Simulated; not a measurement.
# TiRe: energies, forces and stress near the listed structure

How do energy, forces, pressure and gap of TiRe change under random distortions, further strains and shifts, distortions that keep the symmetry, other functionals? Each case is one self-consistent run.

Method: DFT PBEsol, scalar-relativistic, plane waves, PAW.

1 further run of the same task is left out (set aside as unsound or not needed).

## Step 1: The starting structure

It takes space group Pm-3m (No. 221, cubic). Conventional cell: a = 3.118 Å, b = 3.118 Å, c = 3.118 Å, α = 90.00°, β = 90.00°, γ = 90.00°. Ti (site symmetry m-3m) has 8 Re at 2.70 Å as nearest neighbours. Re (site symmetry m-3m) has 8 Ti at 2.70 Å as nearest neighbours.

As a file:

```cif
data_structure
_symmetry_space_group_name_H-M 'Pm-3m'
_symmetry_Int_Tables_number 221
_cell_length_a 3.1180
_cell_length_b 3.1180
_cell_length_c 3.1180
_cell_angle_alpha 90.000
_cell_angle_beta 90.000
_cell_angle_gamma 90.000
_cell_volume 30.31
loop_
_atom_site_label
_atom_site_type_symbol
_atom_site_symmetry_multiplicity
_atom_site_Wyckoff_symbol
_atom_site_fract_x
_atom_site_fract_y
_atom_site_fract_z
_atom_site_occupancy
Ti1 Ti 1 b 0.50000 0.50000 0.50000 1
Re1 Re 1 a 0.00000 0.00000 0.00000 1
```

The structure comes from the Crystallography Open Database.

## Step 2: A distortion that keeps the symmetry

What differs from the listed cell: strain xx, yy, zz, yz, xz, xy = +3.0, +3.0, +3.0, +0.0, +0.0, +0.0 %.

input.yaml

```yaml
crystal:
  lattice:
    - [3.21097876, 0.0, 0.0]
    - [0.0, 3.21097876, 0.0]
    - [0.0, 0.0, 3.21097876]
  atoms:
    - { symbol: Ti, position: [0.5, 0.5, 0.5] }
    - { symbol: Re, position: [0.0, 0.0, 0.0] }
basis:
  ecutwfc: 420
kpoints:
  mp_grid: { grid: [14, 14, 14] }
hamiltonian:
  xc: pbesol
scf:
  occupations: { method: gaussian, width: 0.1 }
output:
  forces: true
  stress: true
  eigenvalues: true
  populations: true
```

The log of the run (excerpt; [...] marks lines left out):

```text
Warning: RAYON_NUM_THREADS=1 ignored (pool sized by the plan → 1); use --threads N
[...]
Pseudopotentials: kind: paw
Pseudopotential: Ti, paw, valence charge 12, recommended cutoff 420 eV (normal), Ti.paw
Pseudopotential: Re, paw, valence charge 15, recommended cutoff 420 eV (normal), Re.paw
Functional definition: PBEsol
[...]
Crystal: 2 atoms, lattice volume = 33.106 Å³
Basis set: ecut = 420 eV, 619 PW (Γ), exchange–correlation on 48×48×48 points (8 copies of the dense FFT grid, shifted against one another)
Bands: 18, of which v1, the nominal top of the filled ones, is band 14 counted from 1 (13 counted from 0)
Symmetry: 48 space group operations
Space group: Pm-3m (ITA 221), of the structure as read, at distance tolerance 3.2e-5 Å
k-points: 120 of 2744
[...]
SCF iter   1: F=—  HF=-13211.634372 eV  |F-HF|=—  |Δ(HF+E_count)|=         —  Δρ=7.14e-3  dr2=1.19e-2  ethr=1.77e-3  ⟨swp⟩=4.3  Hψ=8693  notcnv=0
[...]
SCF iter   6: F=-13211.633299 eV  HF=-13211.633299 eV  |F-HF|=8.60e-10  |Δ(HF+E_count)|=   9.61e-9  Δρ=2.29e-6  dr2=1.27e-9  ethr=2.57e-10  ⟨swp⟩=2.6  Hψ=7058  notcnv=0
[...]
SCF converged after 6 iterations
Free energy (F): -13211.633299 eV
[...]
E sigma→0 (E₀):  -13211.628644 eV
Entropy (-TS):   -0.009311 eV (-4.655 meV/atom)
Fermi energy:    16.807095 eV
[...]
--- Forces (eV/Å), atoms counted from 1 ---
  atom   1  Ti     0.00000000     0.00000000    -0.00000000
  atom   2  Re    -0.00000000     0.00000000    -0.00000000
[...]
--- Stress (GPa, compression-positive) ---
      -23.167472       0.000000       0.000000
        0.000000     -23.167472      -0.000000
        0.000000      -0.000000     -23.167472
  P = ⅓ Tr σ = -23.1675 GPa (-231.675 kbar)
--- Band table (eV; the first three rows and the last of 120) ---
  k-point 0: bands = ["-62.3538", "-39.2014", "-24.1515", "-24.1515", "-24.1515", "-15.4776", "-15.4776", "-15.4776", "9.5561", "13.2114", "13.2114", "16.8712", "16.8712", "16.8712", "19.5057", "19.5057", "21.1230", "21.1230"]
[...]
--- Löwdin populations: 2 sites ---
  site symbol       q [e]
     0     Ti     11.7209
     1     Re     15.0191
  spilling = 0.009631 (of n_electrons = 27.000000)
```

Run time: 4.2 s. Hardware: 1 thread of an x86-64 CPU, shared host; peak memory 0.41 GiB.

Site by site:

| atom | Löwdin electrons |
| --- | --- |
| Ti1 | 11.72 |
| Re2 | 15.02 |

The Löwdin counts miss 0.26 of the 27 electrons, which the atomic orbitals do not span, so they are no charges.

## Step 3: A random distortion, cell strained

Against the listed cell: strain xx, yy, zz, yz, xz, xy = +0.5, -3.1, -4.6, -2.6, +3.0, -1.3 %; atoms moved by 0.10 Å root mean square, at most 0.10 Å.

input.yaml

```yaml
crystal:
  lattice:
    - [3.13274814, -0.0406899, 0.09354]
    - [-0.0406899, 3.02255802, -0.07957136]
    - [0.09354, -0.07957136, 2.97594392]
  atoms:
    - { symbol: Ti, position: [0.5306670943, 0.4916292495, 0.5042398974] }
    - { symbol: Re, position: [-0.0306670943, 0.0083707505, -0.0042398974] }
basis:
  ecutwfc: 420
kpoints:
  mp_grid: { grid: [12, 12, 12] }
hamiltonian:
  xc: pbesol
scf:
  occupations: { method: gaussian, width: 0.1 }
output:
  forces: true
  stress: true
  eigenvalues: true
```

The log of the run (excerpt; [...] marks lines left out):

```text
Warning: RAYON_NUM_THREADS=1 ignored (pool sized by the plan → 1); use --threads N
[...]
[... 4 set-up lines as earlier in the session ...]
[...]
Crystal: 2 atoms, lattice volume = 28.128 Å³
Basis set: ecut = 420 eV, 537 PW (Γ), exchange–correlation on 48×48×40 points (8 copies of the dense FFT grid, shifted against one another)
Bands: 18, of which v1, the nominal top of the filled ones, is band 14 counted from 1 (13 counted from 0)
Symmetry: 1 space group operations
Space group: P1 (ITA 1), of the structure as read, at distance tolerance 3.0e-5 Å
k-points: 868 of 1728 (time reversal used)
[...]
SCF iter   1: F=—  HF=-13211.565453 eV  |F-HF|=—  |Δ(HF+E_count)|=         —  Δρ=1.06e-2  dr2=4.18e-2  ethr=1.77e-3  ⟨swp⟩=4.7  Hψ=65045  notcnv=0
[...]
SCF iter   6: F=-13211.560315 eV  HF=-13211.560315 eV  |F-HF|=4.23e-8  |Δ(HF+E_count)|=   1.31e-7  Δρ=1.68e-5  dr2=7.04e-8  ethr=3.70e-10  ⟨swp⟩=5.5  Hψ=68039  notcnv=0
[...]
SCF converged after 6 iterations
Free energy (F): -13211.560315 eV
[...]
E sigma→0 (E₀):  -13211.556272 eV
Entropy (-TS):   -0.008087 eV (-4.043 meV/atom)
Fermi energy:    20.477847 eV
[...]
--- Forces (eV/Å), atoms counted from 1 ---
  atom   1  Ti    -2.39102779     0.60500991    -0.14050673
  atom   2  Re     2.39115114    -0.60502706     0.14048487
[...]
--- Stress (GPa, compression-positive) ---
        6.258374       0.973320      -5.707818
        0.973320      18.585833       5.374229
       -5.707817       5.374230      22.624267
  P = ⅓ Tr σ = 15.8228 GPa (158.228 kbar)
--- Band table (eV; the first three rows and the last of 868) ---
  k-point 0: bands = ["-58.6037", "-35.1681", "-20.5100", "-20.4623", "-20.4246", "-11.4920", "-11.4337", "-11.4052", "12.5516", "15.7132", "15.8136", "19.8201", "20.2608", "20.9257", "23.3690", "23.5688", "24.8893", "25.6673"]
[...]
```

It took 32 s on 1 thread of an x86-64 CPU, shared host; peak memory 0.79 GiB.

Sizes of the forces (eV/Å): Ti1 2.47, Re2 2.47.

## Step 4: A distortion of lower symmetry

What differs from the listed cell: strain xx, yy, zz, yz, xz, xy = +3.0, +3.0, +4.5, +0.0, +0.0, +0.0 %.

input.yaml

```yaml
crystal:
  lattice:
    - [3.21269366, 0.0, 0.0]
    - [0.0, 3.21269366, 0.0]
    - [0.0, 0.0, 3.25946366]
  atoms:
    - { symbol: Ti, position: [0.5, 0.5, 0.5] }
    - { symbol: Re, position: [0.0, 0.0, 0.0] }
basis:
  ecutwfc: 420
kpoints:
  mp_grid: { grid: [12, 12, 12] }
hamiltonian:
  xc: pbesol
scf:
  occupations: { method: gaussian, width: 0.1 }
output:
  forces: true
  stress: true
  eigenvalues: true
```

The log of the run (excerpt; [...] marks lines left out):

```text
Warning: RAYON_NUM_THREADS=1 ignored (pool sized by the plan → 1); use --threads N
[...]
[... 4 set-up lines as earlier in the session ...]
[...]
Crystal: 2 atoms, lattice volume = 33.642 Å³
Basis set: ecut = 420 eV, 659 PW (Γ), exchange–correlation on 48×48×48 points (8 copies of the dense FFT grid, shifted against one another)
Bands: 18, of which v1, the nominal top of the filled ones, is band 14 counted from 1 (13 counted from 0)
Symmetry: 16 space group operations
Space group: P4/mmm (ITA 123), of the structure as read, at distance tolerance 3.2e-5 Å
k-points: 196 of 1728
[...]
SCF iter   1: F=—  HF=-13211.552385 eV  |F-HF|=—  |Δ(HF+E_count)|=         —  Δρ=6.85e-3  dr2=7.31e-3  ethr=1.77e-3  ⟨swp⟩=4.2  Hψ=14120  notcnv=0
[...]
SCF iter   6: F=-13211.551652 eV  HF=-13211.551652 eV  |F-HF|=2.09e-9  |Δ(HF+E_count)|=   1.23e-8  Δρ=2.84e-6  dr2=2.73e-9  ethr=1.67e-10  ⟨swp⟩=2.6  Hψ=12331  notcnv=0
[...]
SCF converged after 6 iterations
Free energy (F): -13211.551652 eV
[...]
E sigma→0 (E₀):  -13211.547178 eV
Entropy (-TS):   -0.008947 eV (-4.474 meV/atom)
Fermi energy:    16.499265 eV
[...]
--- Forces (eV/Å), atoms counted from 1 ---
  atom   1  Ti     0.00000000     0.00000000     0.00000000
  atom   2  Re    -0.00000000    -0.00000000     0.00000000
[...]
--- Stress (GPa, compression-positive) ---
      -24.875406       0.000000       0.000000
        0.000000     -24.875406       0.000000
        0.000000       0.000000     -26.606368
  P = ⅓ Tr σ = -25.4524 GPa (-254.524 kbar)
--- Band table (eV; the first three rows and the last of 196) ---
  k-point 0: bands = ["-62.6889", "-39.5601", "-24.4899", "-24.4803", "-24.4803", "-15.8425", "-15.8331", "-15.8331", "9.2960", "12.9645", "12.9885", "16.5149", "16.5149", "16.6428", "19.0651", "19.2140", "20.6917", "20.7302"]
[...]
```

Run time: 5.4 s. Hardware: 1 thread of an x86-64 CPU, shared host; peak memory 0.46 GiB.

## Step 5: A random distortion, cell strained

Against the listed cell: strain xx, yy, zz, yz, xz, xy = -2.0, -1.5, -2.0, -0.1, +0.5, +0.1 %; atoms moved by 0.10 Å root mean square, at most 0.10 Å.

input.yaml

```yaml
crystal:
  lattice:
    - [3.05545292, 0.0021826, 0.01559]
    - [0.0021826, 3.06988926, -0.0040534]
    - [0.01559, -0.0040534, 3.05551528]
  atoms:
    - { symbol: Ti, position: [0.470644644, 0.4925368826, 0.5105452213] }
    - { symbol: Re, position: [0.029355356, 0.0074631174, -0.0105452213] }
basis:
  ecutwfc: 420
kpoints:
  mp_grid: { grid: [12, 12, 12] }
hamiltonian:
  xc: pbesol
scf:
  occupations: { method: gaussian, width: 0.1 }
output:
  forces: true
  stress: true
  eigenvalues: true
  populations: true
```

The log of the run (excerpt; [...] marks lines left out):

```text
Warning: RAYON_NUM_THREADS=1 ignored (pool sized by the plan → 1); use --threads N
[...]
[... 4 set-up lines as earlier in the session ...]
[...]
Crystal: 2 atoms, lattice volume = 28.660 Å³
Basis set: ecut = 420 eV, 573 PW (Γ), exchange–correlation on 48×48×48 points (8 copies of the dense FFT grid, shifted against one another)
Bands: 18, of which v1, the nominal top of the filled ones, is band 14 counted from 1 (13 counted from 0)
[... 1 set-up line as earlier in the session ...]
Space group: P1 (ITA 1), of the structure as read, at distance tolerance 3.1e-5 Å
k-points: 868 of 1728 (time reversal used)
[...]
SCF converged after 6 iterations
Free energy (F): -13211.708637 eV
[...]
E sigma→0 (E₀):  -13211.705606 eV
Entropy (-TS):   -0.006061 eV (-3.030 meV/atom)
Fermi energy:    20.005879 eV
[...]
--- Forces (eV/Å), atoms counted from 1 ---
  atom   1  Ti     2.04706358     0.54805253    -0.78545255
  atom   2  Re    -2.04716922    -0.54810762     0.78552703
[...]
--- Stress (GPa, compression-positive) ---
        6.865627       0.058618      -1.277488
        0.058617       9.677882       0.050473
       -1.277487       0.050473      10.518820
  P = ⅓ Tr σ = 9.0208 GPa (90.208 kbar)
--- Band table (eV; the first three rows and the last of 868) ---
  k-point 0: bands = ["-59.0644", "-35.6497", "-20.9225", "-20.9160", "-20.9069", "-11.9340", "-11.9281", "-11.9229", "12.1693", "15.3706", "15.5380", "19.7125", "20.0560", "20.1016", "22.6988", "23.1508", "24.8170", "24.9069"]
[...]
--- Löwdin populations: 2 sites ---
  site symbol       q [e]
     0     Ti     11.7917
     1     Re     14.9961
  spilling = 0.007860 (of n_electrons = 27.000000)
```

Wall time 42 s (1 thread of an x86-64 CPU, shared host); peak memory 0.77 GiB.

Site by site:

```csv
atom,Löwdin electrons
Ti1,11.79
Re2,15.00
```

The Löwdin counts miss 0.21 of the 27 electrons, which the atomic orbitals do not span, so they are no charges.

Sizes of the forces (eV/Å): Ti1 2.26, Re2 2.26.

(Continued in part 2 of 2.)
